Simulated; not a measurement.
# TiNH₂ (quartet): trial inputs and their diagnosis

2 inputs are run for TiNH₂ (quartet) as typed; the log has to tell whether the result can be used and what must change.

Computed with an electronic-structure code, Gaussian basis. Level: the settings change from run to run.

24 further runs of the same task are left out: 7 for a known fault of the program, 5 that didn't finish, 12 set aside as unsound or not needed.

## Step 1: The system

The geometry is a PBE0/def2-TZVP stationary point (not a proven minimum) of the parent state, kept for this charge and spin.

4 atoms, charge 0, spin multiplicity 4.

Atoms are counted from 1 here; the program's logs count them from 0.

Bond lengths: Ti1–N2 1.875 Å, N2–H3 1.011 Å, N2–H4 1.015 Å. Angles: Ti1–N2–H3 130.7°, Ti1–N2–H4 120.1°, H3–N2–H4 109.2°.

As a file:

```xyz
4

Ti    0.0000    0.0001    0.4886
N     0.0000    0.0066   -1.3862
H     0.0000    0.7755   -2.0427
H     0.0000   -0.8701   -1.8987
```

## Step 2: Attempt 1

File in.yaml:

```yaml
crystal:
  periodic: [false, false, false]
  atoms:
    - {symbol: Ti, position_ang: [0.000000, 0.000058, 0.488624]}
    - {symbol: N, position_ang: [0.000000, 0.006608, -1.386218]}
    - {symbol: H, position_ang: [0.000000, 0.775484, -2.042665]}
    - {symbol: H, position_ang: [0.000000, -0.870061, -1.898661]}
basis:
  gaussian: {orbitals: def2-SVP, fitting: {mean_field: def2-universal-jkfit}}
magnetization: {spin_polarized: false, initial_magnetization: 3}
correlation: {method: ccsd_t, frozen_orbitals: {Ti: 0}}
```

Command:

```sh
> dft run in.yaml --threads 1 --pin off --events-out ev --progress --plain --max-ram 2393MiB
```

Output:

```text
Functional definition: HF
  name "HF"
  cite "Fock, Z. Phys. 61, 126 (1930) doi:10.1007/BF01340294"
  parent pbe
  exchange = exact_x
  correlation = 0
Error: "frozen_orbitals" has no count for N
```

It took 0.03 s on 1 thread of Arm Neoverse V2, shared host.

What is wrong: The run was refused. The frozen-orbital counts are incomplete or too large. Cure: leave frozen_orbitals out, or give each element a count that its core has.

## Step 3: Attempt 2

File in.yaml:

```yaml
crystal:
  periodic: [false, false, false]
  atoms:
    - {symbol: Ti, position_ang: [0.000000, 0.000058, 0.488624]}
    - {symbol: N, position_ang: [0.000000, 0.006608, -1.386218]}
    - {symbol: H, position_ang: [0.000000, 0.775484, -2.042665]}
    - {symbol: H, position_ang: [0.000000, -0.870061, -1.898661]}
basis:
  gaussian: {orbitals: def2-SVP}
correlation: {active_space: {window: {electrons: 5, orbitals: 5}}}
scf: {lower_state_search: off}
magnetization: {spin_polarized: true, initial_magnetization: 3}
```

Launched as before.

Output:

```text
Error: invalid value for `correlation.active_space`: it starts from restricted Hartree–Fock orbitals; set hamiltonian.xc: hf without magnetization.spin_polarized
```

It took 0.03 s on 1 thread of Arm Neoverse V2, shared host.

**Diagnosis.** The run was refused. An active space is asked on unrestricted orbitals. Fix: drop spin_polarized: true.

## Step 4: Summary

```
attempt                     level    ended                                                  cause    time
      1  CCSD(T) on ROHF/def2-SVP  refused  the frozen-orbital counts are incomplete or too large  0.03 s
      2      CASSCF(5,5)/def2-SVP  refused      an active space is asked on unrestricted orbitals  0.03 s
```

2 refused.
